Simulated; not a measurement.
# C4H12Sn: a spread of methods and bases

Aim: run C4H12Sn under a spread of inputs, and see what each costs and gives.

The runs use an electronic-structure code, Gaussian basis; the settings change from run to run.

## Step 1: The geometry

The structure was relaxed beforehand with PBE0-D4 in a triple-zeta def2 set. Sn takes a core potential in def2 sets; no spin-orbit term is included.

SMILES `CC(C)[CH2][SnH3]`, 17 atoms, charge 0, spin multiplicity 1.

Atoms are counted from 1 here; the program's logs count them from 0.

Bond lengths: C1–C2 1.522 Å, C1–H6 1.095 Å, C1–H7 1.093 Å, C1–H8 1.094 Å, C2–C3 1.524 Å, C2–C4 1.526 Å, C2–H9 1.098 Å, C3–H10 1.095 Å, C3–H11 1.093 Å, C3–H12 1.094 Å, C4–Sn5 2.152 Å, C4–H13 1.094 Å, C4–H14 1.095 Å, Sn5–H15 1.711 Å, Sn5–H16 1.712 Å, Sn5–H17 1.710 Å. Angles: C2–C1–H6 110.6°, C2–C1–H7 111.2°, C2–C1–H8 112.1°, H6–C1–H7 107.7°, H6–C1–H8 107.5°, H7–C1–H8 107.5°, C1–C2–C3 110.5°, C1–C2–C4 111.9°, C1–C2–H9 107.9°, C3–C2–C4 110.5°, C3–C2–H9 107.7°, C4–C2–H9 108.2°, C2–C3–H10 110.6°, C2–C3–H11 111.3°, C2–C3–H12 111.3°, H10–C3–H11 107.7°, H10–C3–H12 107.8°, H11–C3–H12 108.0° and more.

## Step 2: r2SCAN/x2c-TZVPPall

Set apart from the defaults: D3(BJ) dispersion, high accuracy.

The input, in.yaml:

```yaml
crystal:
  periodic: [false, false, false]
  atoms:
    - {symbol: C, position_ang: [0.344928, -0.331695, -1.487640]}
    - {symbol: C, position_ang: [-0.468723, -0.514344, -0.214815]}
    - {symbol: C, position_ang: [-0.686085, -1.995303, 0.071511]}
    - {symbol: C, position_ang: [0.186050, 0.169861, 0.981955]}
    - {symbol: Sn, position_ang: [0.413532, 2.301838, 0.794400]}
    - {symbol: H, position_ang: [1.353431, -0.738889, -1.362400]}
    - {symbol: H, position_ang: [-0.120303, -0.847750, -2.330931]}
    - {symbol: H, position_ang: [0.447192, 0.721917, -1.763246]}
    - {symbol: H, position_ang: [-1.453794, -0.056861, -0.375225]}
    - {symbol: H, position_ang: [0.271713, -2.500718, 0.231360]}
    - {symbol: H, position_ang: [-1.293640, -2.141690, 0.968011]}
    - {symbol: H, position_ang: [-1.190065, -2.491463, -0.762572]}
    - {symbol: H, position_ang: [-0.398598, -0.003359, 1.889874]}
    - {symbol: H, position_ang: [1.180509, -0.252406, 1.161777]}
    - {symbol: H, position_ang: [0.587741, 3.009775, 2.341773]}
    - {symbol: H, position_ang: [-0.976630, 2.953690, 0.037381]}
    - {symbol: H, position_ang: [1.783545, 2.717097, -0.141112]}
basis:
  gaussian: {orbitals: x2c-TZVPPall}
hamiltonian: {xc: {name: r2SCAN}, dispersion: d3bj}
accuracy: high
output: {forces: true}
```

Launch:

```console
> dft run in.yaml --threads 4 --pin off --events-out ev --progress --plain --max-ram 11315MiB
```

Standard output, cut to the lines that bear on the results:

```text
Warning: the engine holds no damping parameters fitted to this dispersion correction and functional, so the run takes those fitted to r2scan beside the three-body term, which d3bj leaves out (hamiltonian.dispersion, under Limitations)
Functional definition: r2SCAN
  name "r2SCAN"
  cite "Furness, Kaplan, Ning, Perdew & Sun, J. Phys. Chem. Lett. 11, 8208 (2020) doi:10.1021/acs.jpclett.0c02405"
  cite "Furness, Kaplan, Ning, Perdew & Sun, J. Phys. Chem. Lett. 11, 9248 (2020) doi:10.1021/acs.jpclett.0c03077"
  parent r2scan
[...]
6469 factors; integrals over basis functions are off by at most 4.0e-8 eV
[...]
mean field -172419.67848795 eV, -6336.3063141767 hartree, gradient 5.2e-8 eV, S^2 0.000000; 0 other end points of the search recorded, 0 dependent functions left out
[...]
reference -172419.67848910 eV, -6336.3063142190 hartree; 43, 43 occupied and 309, 309 virtual orbitals, 6469 factors
Total energy: -172419.79459430 eV, -6336.3105810063 hartree
Relativity: scalar
Atom 0 at     0.344928    -0.331695    -1.487640 Å, force     0.071807     0.017376    -0.130665 eV/Å
Atom 1 at    -0.468723    -0.514344    -0.214815 Å, force    -0.110151     0.057307    -0.023975 eV/Å
Atom 2 at    -0.686085    -1.995303     0.071511 Å, force    -0.029497    -0.155401     0.031334 eV/Å
Atom 3 at     0.186050     0.169861     0.981955 Å, force     0.042061    -0.066308     0.123496 eV/Å
Atom 4 at     0.413532     2.301838     0.794400 Å, force     0.019858     0.110692    -0.016590 eV/Å
Atom 5 at     1.353431    -0.738889    -1.362400 Å, force    -0.011601     0.001975     0.006555 eV/Å
Atom 6 at    -0.120303    -0.847750    -2.330931 Å, force     0.009706     0.008618     0.014768 eV/Å
Atom 7 at     0.447192     0.721917    -1.763246 Å, force    -0.002990    -0.015240     0.007163 eV/Å
Atom 8 at    -1.453794    -0.056861    -0.375225 Å, force    -0.006109     0.003347    -0.001474 eV/Å
Atom 9 at     0.271713    -2.500718     0.231360 Å, force    -0.009956     0.013168    -0.003088 eV/Å
Atom 10 at    -1.293640    -2.141690     0.968011 Å, force     0.014872     0.001416    -0.015183 eV/Å
Atom 11 at    -1.190065    -2.491463    -0.762572 Å, force     0.011005     0.008048     0.013616 eV/Å
Atom 12 at    -0.398598    -0.003359     1.889874 Å, force     0.007556    -0.004204    -0.005234 eV/Å
Atom 13 at     1.180509    -0.252406     1.161777 Å, force    -0.005525    -0.011462    -0.002317 eV/Å
Atom 14 at     0.587741     3.009775     2.341773 Å, force    -0.001536     0.012689     0.037560 eV/Å
Atom 15 at    -0.976630     2.953690     0.037381 Å, force    -0.033027     0.010862    -0.015016 eV/Å
Atom 16 at     1.783545     2.717097    -0.141112 Å, force     0.033527     0.007117    -0.020950 eV/Å
Dipole moment:    -0.042119    -0.225342    -0.007988 e Å
```

Wall time 39 s (4 threads of Intel Xeon Platinum 8488C, shared host); peak memory 4.2 GiB.

Largest force 0.161 eV/Å, dipole 1.10 D.

## Step 3: PBE-QIDH/def2-SVPD

Set apart from the defaults: atoms shaken by 0.15 Å, high accuracy.

The input, in.yaml:

```yaml
crystal:
  periodic: [false, false, false]
  atoms:
    - {symbol: C, position_ang: [0.378503, -0.207001, -1.206471]}
    - {symbol: C, position_ang: [-0.415346, -0.610405, 0.011237]}
    - {symbol: C, position_ang: [-0.675426, -2.255237, 0.000799]}
    - {symbol: C, position_ang: [-0.110010, -0.118409, 1.054739]}
    - {symbol: Sn, position_ang: [0.085659, 2.540160, 0.945930]}
    - {symbol: H, position_ang: [1.646041, -0.691520, -1.598783]}
    - {symbol: H, position_ang: [-0.167513, -1.043878, -2.431802]}
    - {symbol: H, position_ang: [0.467611, 0.489096, -1.889344]}
    - {symbol: H, position_ang: [-1.447175, 0.316606, -0.424746]}
    - {symbol: H, position_ang: [0.377443, -2.355567, -0.037095]}
    - {symbol: H, position_ang: [-0.992236, -2.100252, 0.760105]}
    - {symbol: H, position_ang: [-1.152464, -2.501744, -0.969003]}
    - {symbol: H, position_ang: [-0.570071, -0.036025, 1.904048]}
    - {symbol: H, position_ang: [1.010578, -0.353699, 1.123456]}
    - {symbol: H, position_ang: [0.616766, 3.079013, 2.086002]}
    - {symbol: H, position_ang: [-1.223451, 2.960242, 0.344413]}
    - {symbol: H, position_ang: [1.542556, 2.522138, 0.008220]}
basis:
  gaussian: {orbitals: def2-SVPD}
hamiltonian: {xc: {name: PBE-QIDH}}
accuracy: high
output: {forces: true}
```

Same command.

Standard output, cut to the lines that bear on the results:

```text
Functional definition: PBE-QIDH
  name "PBE-QIDH"
  cite "Brémond, Sancho-García, Pérez-Jiménez & Adamo, J. Chem. Phys. 141, 031101 (2014) doi:10.1063/1.4890314"
  cite "Perdew, Burke & Ernzerhof, Phys. Rev. Lett. 77, 3865 (1996) doi:10.1103/PhysRevLett.77.3865"
[...]
4476 factors; integrals over basis functions are off by at most 3.4e-9 eV
[...]
mean field -10134.69732283 eV, -372.4432570695 hartree, gradient 5.3e-8 eV, S^2 0.000000; 0 other end points of the search recorded, 0 dependent functions left out
8 core orbitals not correlated: weight in the atoms' cores, before any rotation towards them, 1.000 or more for the frozen orbitals, at most 0.000 for the correlated occupied ones
reference -10134.69732470 eV, -372.4432571382 hartree; 21, 21 occupied and 179, 179 virtual orbitals, 4476 factors
second order -24.68575829 eV of doubles, -0.00000000 eV of singles
[...]
Atom 7 at     0.467611     0.489096    -1.889344 Å, force    -0.570737     5.610101    -2.262514 eV/Å
Atom 8 at    -1.447175     0.316606    -0.424746 Å, force     1.312975    -3.488649     0.787891 eV/Å
Atom 9 at     0.377443    -2.355567    -0.037095 Å, force     1.170428    -1.644613     0.227936 eV/Å
Atom 10 at    -0.992236    -2.100252     0.760105 Å, force    -8.506576     0.432415    17.849262 eV/Å
Atom 11 at    -1.152464    -2.501744    -0.969003 Å, force    -0.146140    -0.205113     1.305746 eV/Å
Atom 12 at    -0.570071    -0.036025     1.904048 Å, force    -3.150920    -0.507279     5.169642 eV/Å
Atom 13 at     1.010578    -0.353699     1.123456 Å, force    -0.842923     0.366473     1.401659 eV/Å
Atom 14 at     0.616766     3.079013     2.086002 Å, force     3.255888     3.887318     8.470160 eV/Å
Atom 15 at    -1.223451     2.960242     0.344413 Å, force    -3.541931     1.228839    -1.784799 eV/Å
Atom 16 at     1.542556     2.522138     0.008220 Å, force    -0.543676     0.200250    -0.319931 eV/Å
Dipole moment:    -0.121959     0.366510     0.251702 e Å
```

Run time: 40 s. Hardware: 4 threads of Intel Xeon Platinum 8488C, shared host; peak memory 1.7 GiB.

Largest force 23.533 eV/Å, dipole 2.21 D.

## Step 4: MP2/STO-3G

This run has finite nuclei, relativity set to none, correlated electrons set to all, the search for lower states set to full.

The input, in.yaml:

```yaml
crystal:
  periodic: [false, false, false]
  atoms:
    - {symbol: C, position_ang: [0.344928, -0.331695, -1.487640]}
    - {symbol: C, position_ang: [-0.468723, -0.514344, -0.214815]}
    - {symbol: C, position_ang: [-0.686085, -1.995303, 0.071511]}
    - {symbol: C, position_ang: [0.186050, 0.169861, 0.981955]}
    - {symbol: Sn, position_ang: [0.413532, 2.301838, 0.794400]}
    - {symbol: H, position_ang: [1.353431, -0.738889, -1.362400]}
    - {symbol: H, position_ang: [-0.120303, -0.847750, -2.330931]}
    - {symbol: H, position_ang: [0.447192, 0.721917, -1.763246]}
    - {symbol: H, position_ang: [-1.453794, -0.056861, -0.375225]}
    - {symbol: H, position_ang: [0.271713, -2.500718, 0.231360]}
    - {symbol: H, position_ang: [-1.293640, -2.141690, 0.968011]}
    - {symbol: H, position_ang: [-1.190065, -2.491463, -0.762572]}
    - {symbol: H, position_ang: [-0.398598, -0.003359, 1.889874]}
    - {symbol: H, position_ang: [1.180509, -0.252406, 1.161777]}
    - {symbol: H, position_ang: [0.587741, 3.009775, 2.341773]}
    - {symbol: H, position_ang: [-0.976630, 2.953690, 0.037381]}
    - {symbol: H, position_ang: [1.783545, 2.717097, -0.141112]}
basis:
  gaussian: {orbitals: STO-3G, nuclear_model: gaussian}
hamiltonian: {xc: {name: HF}, pseudopotentials: {relativity: none}}
correlation: {method: mp2, electrons: all}
scf: {lower_state_search: full}
output: {forces: true}
```

Launched as before.

Standard output, cut to the lines that bear on the results:

```text
Functional definition: HF
  name "HF"
  cite "Fock, Z. Phys. 61, 126 (1930) doi:10.1007/BF01340294"
  parent pbe
[...]
817 factors; integrals over basis functions are off by at most 5.0e-5 eV
[...]
mean field -166530.62322584 eV, -6119.8875250388 hartree, gradient 6.3e-7 eV, S^2 0.000000; 0 other end points of the search recorded, 0 dependent functions left out
reference -166530.62322584 eV, -6119.8875250388 hartree; 43, 43 occupied and 16, 16 virtual orbitals, 817 factors
second order -6.85063194 eV of doubles, -0.00000000 eV of singles
[...]
Total energy: -166537.47385778 eV, -6120.1392811192 hartree
Atom 0 at     0.344928    -0.331695    -1.487640 Å, force     0.691923     0.040236    -0.975384 eV/Å
Atom 1 at    -0.468723    -0.514344    -0.214815 Å, force    -0.864951     0.350478     0.122217 eV/Å
[...]
Atom 7 at     0.447192     0.721917    -1.763246 Å, force    -0.006061     0.393092    -0.070927 eV/Å
Atom 8 at    -1.453794    -0.056861    -0.375225 Å, force    -0.461272     0.152574    -0.110620 eV/Å
Atom 9 at     0.271713    -2.500718     0.231360 Å, force     0.324317    -0.189378     0.059194 eV/Å
Atom 10 at    -1.293640    -2.141690     0.968011 Å, force    -0.256213    -0.024091     0.356473 eV/Å
Atom 11 at    -1.190065    -2.491463    -0.762572 Å, force    -0.211468    -0.206924    -0.326350 eV/Å
Atom 12 at    -0.398598    -0.003359     1.889874 Å, force    -0.256913    -0.348218     0.281203 eV/Å
Atom 13 at     1.180509    -0.252406     1.161777 Å, force     0.235936    -0.392308     0.069027 eV/Å
Atom 14 at     0.587741     3.009775     2.341773 Å, force    -0.121882    -0.497826    -0.958026 eV/Å
Atom 15 at    -0.976630     2.953690     0.037381 Å, force     0.885130    -0.425923     0.503827 eV/Å
Atom 16 at     1.783545     2.717097    -0.141112 Å, force    -0.853099    -0.321464     0.599521 eV/Å
Dipole moment:     0.008653    -0.021710     0.021011 e Å
```

Wall time 0.95 s (4 threads of Intel Xeon Platinum 8488C, shared host).

Largest force 2.063 eV/Å, dipole 0.15 D.

(Part 1 of 2 ends here.)
